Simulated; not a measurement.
This script for a check of PAW against all-electron LAPW of Cr3Cu, space group Pm-3m with the program through its Python package holds a mistake.

The script, `paw_lapw_cr3cu.py`:
```python
'''PAW against all-electron LAPW for Cr3Cu.'''

import dft as az
import numpy as np


def count_gap(report):
    # lowest empty less highest filled band, counting bands; zero where they overlap
    return max(report.get('gap_by_band_count_ev') or 0.0, 0.0)

crystal = (
    az.Lattice.cubic(3.601918)
    .space_group(221)
    .atom('Cr', (0.0, 0.5, 0.5))
    .atom('Cu', (0.0, 0.0, 0.0))
    .moments(Cr=3.9)
)

job = (
    crystal.calculation()
    .functional('pbesol')
    .kpoints(length=22)
    .occupations(az.OccupationsMethod.FERMI_DIRAC, width=100 * az.meV)
    .spin('collinear')
    .stress()
    .forces()
    .band_table()
)
variants = {
    'PAW': job.pseudopotentials('paw'),
    'LAPW': job.pseudopotentials('all_electron', lapw=True),
}
# totals differ by the cores that each treatment holds, so compare what does not depend on them
rows = []
for label, variant in variants.items():
    data = variant.run(cores=2).report
    levels = np.array(data['eigenvalues_ev'][0]) - data['fermi_energy_ev']
    print(label, 'levels at the first k-point near E_F:', np.round(levels[np.abs(levels) < 5], 3))
    rows.append((label, data['n_electrons'], np.trace(data['stress_gpa']) / 3, count_gap(data), data['magnetization_mub']))
print('     treatment  electrons in bands           P GPa  gap by band count eV      moment muB')
for row in rows:
    print(f'{str(row[0]):>14s}  {row[1]:18.1f}  {row[2]:14.3f}  {row[3]:20.3f}  {row[4]:14.3f}')
```

`python paw_lapw_cr3cu.py` gives:
```text
Traceback (most recent call last):
  File "paw_lapw_cr3cu.py", line 36, in <module>
    data = variant.run(cores=2).report
           ~~~~~~~~~~~^^^^^^^^^
TypeError: Calculation.run() got an unexpected keyword argument 'cores'
```

What is wrong, and how is it mended?

The fault: run() has no such keyword. The correction:

```diff
--- before
+++ after
@@ -35,3 +35,3 @@
 for label, variant in variants.items():
-    data = variant.run(cores=2).report
+    data = variant.run().report
     levels = np.array(data['eigenvalues_ev'][0]) - data['fermi_energy_ev']
```

After the fix:

```console
$ python paw_lapw_cr3cu.py
DeckWarning: basis.ecutwfc = 420 eV, auto-derived from the records' recommended cutoffs: set by Cr (normal level)
RunWarning: the starting moments were not kept: the SCF closed with an absolute magnetisation of 5.2e-6 μB, where they sum to 11.7 μB in size (3 sites). That is at most 0.1 of that sum. Measured as dr2_m measures the in/out step, that magnetisation stands 7.5e-12 eV from none, at or under the dr2_threshold of 1.0e-7 eV: it is no larger than a step whose dr2_m would equal this threshold. The system may hold no moment; this SCF shows only that its start led to no more than that. To try another [...]
PAW levels at the first k-point near E_F: [-4.906 -4.906 -4.501 -4.314 -4.314 -4.314 -1.729 -1.729 -1.729 -0.907
 -0.907  1.119  1.119  1.119  1.809  1.809  2.435  2.84   2.84   2.84
  2.862  2.862  2.862]
LAPW levels at the first k-point near E_F: [-4.906 -4.906 -4.502 -4.312 -4.312 -4.312 -1.727 -1.727 -1.727 -0.906
 -0.906  1.121  1.121  1.121  1.81   1.81   2.436  2.841  2.841  2.841
  2.858  2.858  2.858]
     treatment  electrons in bands           P GPa  gap by band count eV      moment muB
           PAW                61.0          -9.538                 0.000          -0.000
          LAPW                61.0          -9.577                 0.000           0.000
```
(Warnings from the package without file and line, shortened, repeats left out.)

Notes:
- The SCF didn't keep the moments it started from (some shrank, vanished or turned); what is printed is the state reached.
- For a metal this k-point mesh is coarse: on a finer one energies can move by several to tens of meV an atom and pressures by half a GPa or more, differences at one mesh by less.
- A gap by band count of zero or less means overlapping bands, a metal.
- At these settings the cell as given stands under about -10 GPa, so it isn't at this functional's equilibrium volume.
- The structure comes from a database of computed cells and needn't be a stable or known phase.
- Gaps and levels are Kohn-Sham values on a finite set of k-points.
- Pressure is positive in compression; the treatments may keep other shells as core, so totals and counts of electrons can differ.
- Finished in 70 s on 1 thread of Arm Neoverse V2, on a shared host, peak memory 0.79 GiB.
